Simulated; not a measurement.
# Si3N4: relaxing the atoms

The task, for Si3N4: 6 runs in a chain (relaxing the atoms).

A COD entry behind a cell of this session may itself be a prediction, so a difference from it is no test against experiment.

Method: DFT PBE, scalar-relativistic, plane waves, PAW.

**1. The system as given**

It takes space group Fd-3m (No. 227, cubic). The conventional cell has a = 7.446 Å, b = 7.446 Å, c = 7.446 Å, α = 90.00°, β = 90.00°, γ = 90.00°. Si (site symmetry -3m) has 6 N at 1.81 Å in its first shell of neighbours. Around Si (site symmetry -43m) lie 4 N at 1.71 Å. N (site symmetry 3m) has 4 Si at 1.71 to 1.81 Å in its first shell of neighbours.

As a file:

```cif
data_structure
_symmetry_space_group_name_H-M 'Fd-3m:1'
_symmetry_Int_Tables_number 227
_cell_length_a 7.4462
_cell_length_b 7.4462
_cell_length_c 7.4462
_cell_angle_alpha 90.000
_cell_angle_beta 90.000
_cell_angle_gamma 90.000
_cell_volume 412.86
loop_
_atom_site_label
_atom_site_type_symbol
_atom_site_symmetry_multiplicity
_atom_site_Wyckoff_symbol
_atom_site_fract_x
_atom_site_fract_y
_atom_site_fract_z
_atom_site_occupancy
Si1 Si 16 d 0.12500 0.62500 0.12500 1
Si2 Si 8 a 0.50000 0.00000 0.50000 1
N1 N 32 e 0.38240 0.38240 0.38240 1
```

The structure rests on an entry of the Crystallography Open Database; cell or positions may have been set otherwise for this series.

**2. Relaxing the atoms: Si3N4, no spin**

Input file input.yaml:

```yaml
crystal:
  lattice:
    - [0.0, 3.7231025, 3.7231025]
    - [3.7231025, 0.0, 3.7231025]
    - [3.7231025, 3.7231025, 0.0]
  atoms:
    - { symbol: Si, position: [0.125, 0.125, 0.125] }
    - { symbol: Si, position: [0.625, 0.125, 0.125] }
    - { symbol: Si, position: [0.125, 0.125, 0.625] }
    - { symbol: Si, position: [0.125, 0.625, 0.125] }
    - { symbol: Si, position: [0.5, 0.5, 0.5] }
    - { symbol: Si, position: [0.75, 0.75, 0.75] }
    - { symbol: "N", position: [0.8824, 0.8824, 0.8824] }
    - { symbol: "N", position: [0.8972, 0.3676, 0.3676] }
    - { symbol: "N", position: [0.8824, 0.8824, 0.3528] }
    - { symbol: "N", position: [0.3676, 0.8972, 0.3676] }
    - { symbol: "N", position: [0.3528, 0.8824, 0.8824] }
    - { symbol: "N", position: [0.3676, 0.3676, 0.3676] }
    - { symbol: "N", position: [0.8824, 0.3528, 0.8824] }
    - { symbol: "N", position: [0.3676, 0.3676, 0.8972] }
scf:
  occupations: { method: fixed }
output:
  forces: true
  stress: true
  eigenvalues: true
  write_density: true
  write_potential: true
  elf: true
  volumetric_format: npy
kpoints:
  mp_grid: { grid: [5, 5, 5] }
hamiltonian:
  xc: pbe
relax:
  f_tol: 0.003
  max_steps: 60
```

Launch:

```sh
> dft run input.yaml --threads 8 --pin off --max-ram 32768MiB --backend cpu --events-out ev --progress --plain --runs-dir out
```

The log of the run:

```text
Warning: output.stress: scf.convergence.dr2_threshold = 9e-9 eV (the default of a walk held to its f_tol) is looser than the 1.4e-9 eV advised for a printed stress (1e-10 eV for each atom of the cell: 14). What an SCF threshold leaves in a stress goes as its square root, and in the free energy as the threshold itself, and one threshold admits the most on a small cell: of the crystals measured, under no hybrid functional and no lock of the moments, on runs that ended without the residual-converged pass, on stresses that held no estimate of that error, the worst erred by over 100 MPa in a component at 1e-7 eV an atom and by under 5 at 1e-10. Every solve of this run answers to scf.convergence.dr2_threshold, and the tensor of one is reported: a single SCF on the reported geometry and on this run's grids (its basis.xc_grid and basis.ecutrho_ratio typed), with scf.convergence.dr2_threshold at 1.4e-9 eV or tighter, prints it and tightens no other solve. Else set scf.convergence.dr2_threshold to 1.4e-9 eV or tighter. The threshold is an SCF's pass mark: one that does not reach it within its budget of iterations ends unconverged, or closes short of it on a stop that the run arms, and scf.convergence.dr2_threshold's page says what that costs each kind of run
Warning: RAYON_NUM_THREADS=8 ignored (pool sized by the plan → 8); use --threads N
Engine: dft, x86_64-unknown-linux-gnu
Pseudopotentials: kind: paw
Pseudopotential: Si, paw, valence charge 4, recommended cutoff 420 eV (normal), Si.paw
Pseudopotential: N, paw, valence charge 5, recommended cutoff 420 eV (normal), N.paw
Functional definition: PBE
  parameter kappa = 0.804
  parameter beta = 0.06672455060314922
  exchange = pbe_x(kappa = kappa, mu = beta*pi^2/3)
  correlation = pbe_c(beta = beta)
Crystal: 14 atoms, lattice volume = 103.216 Å³
Basis set: ecut = 420 eV, 1989 PW (Γ), exchange–correlation on 72×72×72 points (8 copies of the dense FFT grid, shifted against one another)
Bands: 46, of which v1, the nominal top of the filled ones, is band 32 counted from 1 (31 counted from 0)
Symmetry: 48 space group operations
Space group: Fd-3m (ITA 227), of the structure as read, at distance tolerance 4.7e-5 Å
k-points: 10 of 125
Non-local potential: Si, projectors of the file, l = 0: 2, l = 1: 2, l = 2: 2
Non-local potential: N, projectors of the file, l = 0: 2, l = 1: 2, l = 2: 1
PAW form: soft (Blöchl's): semilocal exchange-correlation on the pseudo side does not see the compensation charge
PAW one-centre angular grid: Si, 110 points (default); XC on 64 Gauss nodes
PAW one-centre angular grid: N, 110 points (default); XC on 64 Gauss nodes
Initial density: superposition of atomic densities (neutral atoms: chi_scale 0, normalization atom), corrected by the library's trained network
Initial wavefunctions: pseudopotential atomic-orbital guess
Functional: x = pbe(κ = 0.804, μ = 0.2195149727645171), c = pbe(β = 0.06672455060314922)
SCF iter   1: F=—  HF=-6897.625667 eV  |F-HF|=—  |Δ(HF+E_count)|=         —  Δρ=5.50e-3  dr2=4.22e-2  ethr=1.77e-3  ⟨swp⟩=4.9  Hψ=1912  notcnv=0  defer=115
preconditioner: auto → Resta (q_TF=auto, 2.519 Å⁻¹)  ε∞=4.1  [insulator: Δε(μ)=3.880 eV  Ē_g=16.532 eV  n_scr=26 (ndim 8)  ℏωp=29.2 eV  f_vac=0.000  ε∞_Penn≈4.1]
SCF iter   2: F=—  HF=-6897.611755 eV  |F-HF|=—  |Δ(HF+E_count)|=   1.39e-2  Δρ=2.32e-3  dr2=6.97e-3  ethr=6.59e-5  ⟨swp⟩=2.4  Hψ=753  notcnv=0  defer=115
SCF iter   3: F=—  HF=-6897.610991 eV  |F-HF|=—  |Δ(HF+E_count)|=   7.64e-4  Δρ=6.74e-4  dr2=3.16e-4  ethr=1.09e-5  ⟨swp⟩=2.9  Hψ=632  notcnv=0  defer=115
SCF iter   4: F=—  HF=-6897.611027 eV  |F-HF|=—  |Δ(HF+E_count)|=   3.63e-5  Δρ=1.70e-4  dr2=2.12e-5  ethr=4.93e-7  ⟨swp⟩=2.5  Hψ=669  notcnv=0  defer=115
SCF iter   5: F=—  HF=-6897.611314 eV  |F-HF|=—  |Δ(HF+E_count)|=   2.87e-4  Δρ=2.29e-5  dr2=2.97e-7  ethr=3.32e-8  ⟨swp⟩=2.3  Hψ=682  notcnv=0  defer=106
SCF iter   6: F=-6897.611314 eV  HF=-6897.611314 eV  |F-HF|=4.84e-9  |Δ(HF+E_count)|=   3.29e-7  Δρ=3.01e-6  dr2=7.11e-9  ethr=3.52e-10  ⟨swp⟩=21.4  Hψ=4432  notcnv=0
SCF 1 converged in 6 iterations: F = -6897.611314 eV  dr2 = 7.11e-9
relax step   1: F+E_penalty+E_count = -6897.61131409 eV  Δ(F+E_penalty+E_count) = +0.000e0 eV  max|allowed force component| = 2.811e-1 eV/Å  Δτ_max = 0.0000 Å  (6 SCF iters, dr2 threshold 2.25e-7 eV, accepted)
Initial density: handed on by an earlier stage of this run
Initial wavefunctions: those handed on with the density
iter 1 solved again at ethr=4.57e-6 eV; its pass at ethr=3.10e-3 eV (dr2=2.92e-3 eV) is discarded
SCF iter   1: F=—  HF=-6897.623391 eV  |F-HF|=—  |Δ(HF+E_count)|=         —  Δρ=1.31e-3  dr2=2.93e-3  ethr=4.57e-6  ⟨swp⟩=2.3  Hψ=1189  notcnv=0  defer=115
preconditioner: auto → Resta (q_TF=auto, 2.519 Å⁻¹)  ε∞=4.2  [insulator: Δε(μ)=3.882 eV  Ē_g=16.371 eV  n_scr=26 (ndim 8)  ℏωp=29.2 eV  f_vac=0.000  ε∞_Penn≈4.2]
SCF iter   2: F=—  HF=-6897.622838 eV  |F-HF|=—  |Δ(HF+E_count)|=   5.53e-4  Δρ=5.31e-4  dr2=3.80e-4  ethr=4.57e-6  ⟨swp⟩=2.1  Hψ=598  notcnv=0  defer=115
SCF iter   3: F=—  HF=-6897.622720 eV  |F-HF|=—  |Δ(HF+E_count)|=   1.18e-4  Δρ=6.06e-5  dr2=2.29e-6  ethr=5.94e-7  ⟨swp⟩=2.0  Hψ=601  notcnv=0  defer=115
SCF iter   4: F=-6897.622720 eV  HF=-6897.622720 eV  |F-HF|=9.48e-10  |Δ(HF+E_count)|=   3.63e-8  Δρ=1.07e-5  dr2=7.92e-8  ethr=3.58e-9  ⟨swp⟩=17.0  Hψ=3842  notcnv=0
SCF 2 converged in 4 iterations: F = -6897.622720 eV  dr2 = 7.92e-8
relax step   2: F+E_penalty+E_count = -6897.62271967 eV  Δ(F+E_penalty+E_count) = -1.141e-2 eV  max|allowed force component| = 1.341e-1 eV/Å  Δτ_max = 0.0040 Å  (4 SCF iters, dr2 threshold 4.94e-6 eV, accepted)
SCF iter   1: F=—  HF=-6897.626584 eV  |F-HF|=—  |Δ(HF+E_count)|=         —  Δρ=1.20e-3  dr2=2.46e-3  ethr=3.81e-5  ⟨swp⟩=3.1  Hψ=804  notcnv=0  defer=115
preconditioner: auto → Resta (q_TF=auto, 2.519 Å⁻¹)  ε∞=4.2  [insulator: Δε(μ)=3.880 eV  Ē_g=16.376 eV  n_scr=26 (ndim 8)  ℏωp=29.2 eV  f_vac=0.000  ε∞_Penn≈4.2]
SCF iter   2: F=—  HF=-6897.625896 eV  |F-HF|=—  |Δ(HF+E_count)|=   6.88e-4  Δρ=4.87e-4  dr2=3.20e-4  ethr=3.85e-6  ⟨swp⟩=2.7  Hψ=762  notcnv=0  defer=115
SCF iter   3: F=—  HF=-6897.626067 eV  |F-HF|=—  |Δ(HF+E_count)|=   1.70e-4  Δρ=5.58e-5  dr2=1.95e-6  ethr=5.00e-7  ⟨swp⟩=2.0  Hψ=604  notcnv=0  defer=115
SCF iter   4: F=-6897.626067 eV  HF=-6897.626067 eV  |F-HF|=2.76e-9  |Δ(HF+E_count)|=   4.20e-8  Δρ=1.08e-5  dr2=7.84e-8  ethr=1.76e-9  ⟨swp⟩=17.0  Hψ=3832  notcnv=0
SCF 3 converged in 4 iterations: F = -6897.626067 eV  dr2 = 7.84e-8
relax step   3: F+E_penalty+E_count = -6897.62606657 eV  Δ(F+E_penalty+E_count) = -3.347e-3 eV  max|allowed force component| = 7.056e-4 eV/Å  Δτ_max = 0.0036 Å  (4 SCF iters, dr2 threshold 1.12e-6 eV, accepted)
iter 1 solved again at ethr=1.68e-10 eV; its pass at ethr=3.10e-3 eV (dr2=1.08e-7 eV) is discarded
SCF iter   1: F=—  HF=-6897.625796 eV  |F-HF|=—  |Δ(HF+E_count)|=         —  Δρ=1.30e-5  dr2=1.09e-7  ethr=1.68e-10  ⟨swp⟩=1.0  Hψ=1160  notcnv=0
preconditioner: auto → Resta (q_TF=auto, 2.519 Å⁻¹)  ε∞=4.2  [insulator: Δε(μ)=3.889 eV  Ē_g=16.380 eV  n_scr=26 (ndim 8)  ℏωp=29.2 eV  f_vac=0.000  ε∞_Penn≈4.2]
SCF iter   2: F=—  HF=-6897.626067 eV  |F-HF|=—  |Δ(HF+E_count)|=   2.71e-4  Δρ=5.17e-6  dr2=2.25e-8  ethr=1.68e-10  ⟨swp⟩=2.0  Hψ=687  notcnv=0
SCF iter   3: F=-6897.626067 eV  HF=-6897.626067 eV  |F-HF|=2.94e-9  |Δ(HF+E_count)|=   5.83e-9  Δρ=2.87e-6  dr2=6.91e-9  ethr=1.41e-11  ⟨swp⟩=7.5  Hψ=2328  notcnv=0
SCF 4 converged in 3 iterations: F = -6897.626067 eV  dr2 = 6.91e-9
relax step   4: F+E_penalty+E_count = -6897.62606658 eV  Δ(F+E_penalty+E_count) = -1.499e-8 eV  max|allowed force component| = 7.079e-4 eV/Å  Δτ_max = 0.0000 Å  (3 SCF iters, accepted)
SCF converged after 3 iterations
Free energy (F): -6897.626067 eV
Harris-Foulkes:  -6897.626067 eV  (|F-HF|=2.94e-9)
Internal energy: -6897.626067 eV  (E = F + TS)
E sigma→0 (E₀):  -6897.626067 eV
Fermi energy:    13.121233 eV
--- Per-component energies (eV) ---
  E_band       = 374.939774
  E_kinetic    = 1420.996527
  E_local      = -1370.108419  (includes V_loc(G=0)·N_el)
  E_nonlocal   = 514.965463
  E_hartree    = 464.811627
  E_xc         = -848.443396
  E_vxc        = -941.372308  (∫ρ·V_xc dr)
  E_paw        = -4105.054958  (= ΣΔE_a)
  E_vpaw       = -179.165029  (= ΣTr[D̂ρ^β])
  E_aug_tail   = 0.000881  (compensation charges beyond the density's cutoff)
  E_ewald      = -2974.793791
  E_smearing   = -0.000000  (= −TS)
  E_closure    = -0.000000  (closes the sum)
  Σ components = -6897.626067   (vs F -6897.626067, Δ=0.00e0)
--- Forces (eV/Å), atoms counted from 1 ---
  atom   1  Si    -0.00000000     0.00000000     0.00000000
  atom   2  Si    -0.00000000     0.00000000     0.00000000
  atom   3  Si    -0.00000000     0.00000000    -0.00000000
  atom   4  Si    -0.00000000     0.00000000     0.00000000
  atom   5  Si     0.00000000     0.00000000    -0.00000000
  atom   6  Si    -0.00000000     0.00000000    -0.00000000
  atom   7  N      0.00070792     0.00070792     0.00070792
  atom   8  N     -0.00070792     0.00070792     0.00070792
  atom   9  N     -0.00070792    -0.00070792     0.00070792
  atom  10  N      0.00070792    -0.00070792     0.00070792
  atom  11  N      0.00070792    -0.00070792    -0.00070792
  atom  12  N     -0.00070792    -0.00070792    -0.00070792
  atom  13  N     -0.00070792     0.00070792    -0.00070792
  atom  14  N      0.00070792     0.00070792    -0.00070792
  max |Σ_I F_I| component: 4.94e-17 eV/Å
--- Stress (GPa, compression-positive) ---
       52.280246       0.000000      -0.000000
        0.000000      52.280246      -0.000000
        0.000000       0.000000      52.280246
  P = ⅓ Tr σ = 52.2802 GPa (522.802 kbar)
--- Band table (eV; the first three rows and the last of 10) ---
  k-point 0: bands = ["-7.0347", "-3.2157", "-2.2063", "-2.2063", "-2.2063", "-1.0162", "-1.0162", "-1.0162", "1.7694", "2.9172", "3.3560", "3.3560", "3.3560", "4.9378", "4.9378", "8.5363", "8.5363", "8.5363", "10.4877", "10.4877", "10.4877", "11.0234", "11.0234", "11.0234", "12.1352", "12.1352", "12.8375", "12.8375", "12.8375", "13.1212", "13.1212", "13.1212", "17.0108", "17.0108", "17.0108", "18.7181", "20.4503", "20.4503", "20.9028", "21.7477", "21.9284", "21.9284", "21.9284", "23.7723", "23.7723", "23.7723"]
  k-point 1: bands = ["-6.7967", "-3.5845", "-2.6731", "-2.1663", "-2.1663", "-1.2122", "-1.2122", "-1.2088", "2.3287", "3.3911", "3.6877", "3.6877", "4.3687", "5.3856", "5.3856", "7.8194", "8.3982", "8.3982", "9.9386", "9.9386", "10.2247", "10.6275", "10.8297", "10.8297", "11.7087", "11.7087", "12.0719", "12.5430", "12.5430", "12.6087", "13.0215", "13.0215", "17.5742", "17.7197", "17.7197", "19.5009", "21.2376", "21.2376", "21.2843", "22.2012", "22.4666", "22.4666", "22.5435", "23.1760", "24.0227", "24.0227"]
  k-point 2: bands = ["-6.1508", "-4.7211", "-2.7979", "-2.0249", "-2.0249", "-1.5857", "-1.5857", "-1.5845", "3.3610", "4.1703", "4.5657", "4.5657", "5.7917", "5.7917", "6.3409", "7.0688", "8.2181", "8.2181", "8.6274", "9.4343", "9.4343", "9.8610", "10.1683", "10.1683", "10.8176", "10.8176", "10.9462", "12.1530", "12.5274", "12.5274", "12.7685", "12.7685", "18.4307", "18.9543", "18.9543", "20.6416", "21.1565", "21.1565", "21.4303", "22.5487", "23.4092", "23.7695", "23.7695", "24.0959", "24.7580", "24.7580"]
  k-point 9: bands = ["-5.5836", "-4.6611", "-3.8063", "-3.3072", "-1.7478", "-1.6457", "-1.3552", "-0.9679", "4.2048", "4.6644", "5.2419", "5.4136", "6.1618", "6.5733", "6.8496", "7.3592", "7.4149", "7.4593", "7.9108", "8.9532", "9.1419", "9.2522", "9.6564", "10.0149", "10.4759", "10.9226", "11.0655", "11.1161", "11.4460", "12.1624", "12.2557", "12.4830", "19.7939", "20.2119", "20.3535", "20.9292", "22.1597", "22.4908", "22.6885", "23.3069", "23.6730", "23.6977", "24.1059", "24.5499", "24.6050", "25.1007"]
--- Relaxed structure (4 steps of the walk, 4 accepted, 0 SCFs on fresh bases) ---
  F+E_penalty+E_count = -6897.62606658 eV   max|allowed force component| = 7.079e-4 eV/Å
  atoms:
    - { symbol: Si, position: [0.12499999999999999, 0.12499999999999999, 0.12499999999999999] }
    - { symbol: Si, position: [0.6249999999999999, 0.125, 0.125] }
    - { symbol: Si, position: [0.12499999999999999, 0.12499999999999999, 0.6249999999999999] }
    - { symbol: Si, position: [0.125, 0.6249999999999999, 0.125] }
    - { symbol: Si, position: [0.49999999999999994, 0.49999999999999994, 0.49999999999999994] }
    - { symbol: Si, position: [0.7499999999999999, 0.7499999999999999, 0.7499999999999999] }
    - { symbol: N, position: [0.8818121729417456, 0.8818121729417456, 0.8818121729417456] }
    - { symbol: N, position: [0.895436518825237, 0.36818782705825426, 0.36818782705825426] }
    - { symbol: N, position: [0.8818121729417456, 0.8818121729417456, 0.3545634811747629] }
    - { symbol: N, position: [0.36818782705825426, 0.895436518825237, 0.36818782705825426] }
    - { symbol: N, position: [0.3545634811747629, 0.8818121729417456, 0.8818121729417457] }
    - { symbol: N, position: [0.36818782705825426, 0.36818782705825426, 0.36818782705825426] }
    - { symbol: N, position: [0.8818121729417456, 0.3545634811747629, 0.8818121729417457] }
    - { symbol: N, position: [0.36818782705825426, 0.36818782705825426, 0.895436518825237] }
```

Run time: 2.1 s. Hardware: 8 threads of Intel Xeon Platinum 8488C (Sapphire Rapids), shared host; peak memory 0.58 GiB.

The steps of the relaxation:

| step | E - E(step 1) (eV/cell) | largest force component (eV/Å) |
| --- | --- | --- |
| 1 | 0.0000 | 0.2811 |
| 2 | -0.0114 | 0.1341 |
| 3 | -0.0148 | 0.0007 |
| 4 | -0.0148 | 0.0007 |

Step 1 is the start.

Density in a lattice plane of the grid's cell (edges 5.27 and 5.27 Å, at 0.355 of the third edge), which holds N.

Values in e/Å³, 12 rows by 12 columns:
```
1.16 0.36 0.47 1.77 3.73 3.46 1.25 0.37 0.43 1.67 3.62 3.33
1.94 0.47 0.24 0.67 2.40 3.30 1.74 0.44 0.22 0.72 2.61 3.62
1.39 0.48 0.16 0.21 0.64 1.42 1.19 0.45 0.15 0.21 0.72 1.67
0.57 0.37 0.19 0.16 0.25 0.48 0.60 0.40 0.20 0.15 0.22 0.43
0.31 0.31 0.37 0.45 0.46 0.40 0.29 0.31 0.40 0.45 0.44 0.37
0.53 0.34 0.63 1.39 1.76 1.08 0.49 0.29 0.60 1.19 1.74 1.25
1.44 0.47 0.59 2.00 3.67 2.96 1.08 0.40 0.48 1.42 3.30 3.46
2.56 0.72 0.39 1.03 3.14 3.67 1.76 0.46 0.25 0.64 2.40 3.73
1.80 0.75 0.32 0.39 1.03 2.00 1.39 0.45 0.16 0.21 0.67 1.77
0.68 0.51 0.35 0.32 0.39 0.59 0.63 0.37 0.19 0.16 0.24 0.47
0.32 0.35 0.51 0.75 0.72 0.47 0.34 0.31 0.37 0.48 0.47 0.36
0.46 0.32 0.68 1.80 2.56 1.44 0.53 0.31 0.57 1.39 1.94 1.16
```
Columns run along the first of these edges and rows up along the second, over one cell in 12 and 12 even steps from the bottom left corner. Atoms in the plane (fractional): N at (0.90, 0.37), N at (0.37, 0.37), N at (0.88, 0.88), N at (0.37, 0.90).

ELF in the same plane.

Values, 12 rows by 12 columns:
```
0.82 0.34 0.49 0.81 0.22 0.43 0.80 0.34 0.49 0.82 0.33 0.49
0.76 0.52 0.17 0.64 0.69 0.48 0.77 0.50 0.14 0.65 0.62 0.33
0.82 0.55 0.10 0.19 0.68 0.85 0.84 0.56 0.08 0.18 0.65 0.82
0.69 0.38 0.10 0.09 0.19 0.57 0.74 0.46 0.14 0.08 0.14 0.49
0.22 0.21 0.37 0.55 0.56 0.39 0.18 0.19 0.46 0.56 0.50 0.34
0.54 0.23 0.66 0.82 0.78 0.84 0.56 0.18 0.74 0.84 0.77 0.80
0.80 0.36 0.49 0.79 0.29 0.61 0.84 0.39 0.57 0.85 0.48 0.43
0.67 0.57 0.23 0.67 0.48 0.29 0.78 0.56 0.19 0.68 0.69 0.22
0.79 0.60 0.18 0.28 0.67 0.79 0.82 0.55 0.09 0.19 0.64 0.81
0.67 0.40 0.18 0.18 0.23 0.49 0.66 0.37 0.10 0.10 0.17 0.49
0.23 0.22 0.40 0.60 0.57 0.36 0.23 0.21 0.38 0.55 0.52 0.34
0.54 0.23 0.67 0.79 0.67 0.80 0.54 0.22 0.69 0.82 0.76 0.82
```
Columns run along the first of these edges and rows up along the second, over one cell in 12 and 12 even steps from the bottom left corner. Atoms in the plane (fractional): N at (0.90, 0.37), N at (0.37, 0.37), N at (0.88, 0.88), N at (0.37, 0.90).

Both are smooth fields of the valence electrons: close to the nuclei they are not physical.

Maxima of ELF outside the ion cores: 0.90 on the N–Si line, 0.7 Å from N.

**3. Relaxing the atoms**

Changes to input.yaml since step 2:

```diff
@@ -2,5 +2,5 @@
   lattice:
-    - [0.0, 3.7231025, 3.7231025]
-    - [3.7231025, 0.0, 3.7231025]
-    - [3.7231025, 3.7231025, 0.0]
+    - [0.0, 3.761485, 3.761485]
+    - [3.761485, 0.0, 3.761485]
+    - [3.761485, 3.761485, 0.0]
   atoms:
@@ -26,6 +26,2 @@
   eigenvalues: true
-  write_density: true
-  write_potential: true
-  elf: true
-  volumetric_format: npy
 kpoints:
```

Launch:

```sh
> dft run input.yaml --threads 8 --pin off --max-ram 32768MiB --backend cpu --events-out ev --progress --plain --runs-dir out
```

The log of the run (excerpt; [...] marks lines left out):

```text
Warning: output.stress: scf.convergence.dr2_threshold = 9e-9 eV (the default of a walk held to its f_tol) is looser than the 1.4e-9 eV advised for a printed stress (1e-10 eV for each atom of the cell: 14). What an SCF threshold leaves in a stress goes as its square root, and in the free [...]
Warning: RAYON_NUM_THREADS=8 ignored (pool sized by the plan → 8); use --threads N
[...]
[... 4 set-up lines as earlier in the session ...]
[...]
Crystal: 14 atoms, lattice volume = 106.441 Å³
Basis set: ecut = 420 eV, 2085 PW (Γ), exchange–correlation on 72×72×72 points (8 copies of the dense FFT grid, shifted against one another)
Bands: 46, of which v1, the nominal top of the filled ones, is band 32 counted from 1 (31 counted from 0)
[... 2 set-up lines as earlier in the session ...]
k-points: 10 of 125
[...]
--- Band table (eV; the first three rows and the last of 10) ---
[...]
--- Relaxed structure (4 steps of the walk, 4 accepted, 0 SCFs on fresh bases) ---
  F+E_penalty+E_count = -6898.53156812 eV   max|allowed force component| = 3.648e-5 eV/Å
  atoms:
    - { symbol: Si, position: [0.125, 0.125, 0.125] }
    - { symbol: Si, position: [0.625, 0.125, 0.125] }
    - { symbol: Si, position: [0.125, 0.125, 0.625] }
    - { symbol: Si, position: [0.125, 0.625, 0.125] }
    - { symbol: Si, position: [0.5, 0.5, 0.5] }
    - { symbol: Si, position: [0.75, 0.75, 0.75] }
    - { symbol: N, position: [0.8819390627892355, 0.8819390627892355, 0.8819390627892355] }
    - { symbol: N, position: [0.8958171883677065, 0.3680609372107645, 0.3680609372107645] }
    - { symbol: N, position: [0.8819390627892355, 0.8819390627892355, 0.3541828116322935] }
    - { symbol: N, position: [0.3680609372107645, 0.8958171883677065, 0.3680609372107645] }
    - { symbol: N, position: [0.3541828116322935, 0.8819390627892355, 0.8819390627892355] }
    - { symbol: N, position: [0.3680609372107645, 0.3680609372107645, 0.3680609372107645] }
    - { symbol: N, position: [0.8819390627892355, 0.3541828116322935, 0.8819390627892355] }
    - { symbol: N, position: [0.3680609372107645, 0.3680609372107645, 0.8958171883677065] }
```

Wall time 2.1 s (8 threads of Intel Xeon Platinum 8488C (Sapphire Rapids), shared host); peak memory 0.59 GiB.

Relaxation path:

| step | E - E(step 1) (eV/cell) | largest force component (eV/Å) |
| --- | --- | --- |
| 1 | 0.0000 | 0.2065 |
| 2 | -0.0066 | 0.0984 |
| 3 | -0.0086 | 0.0000 |
| 4 | -0.0086 | 0.0000 |

Step 1 is the start.

(Continued in part 2 of 2.)
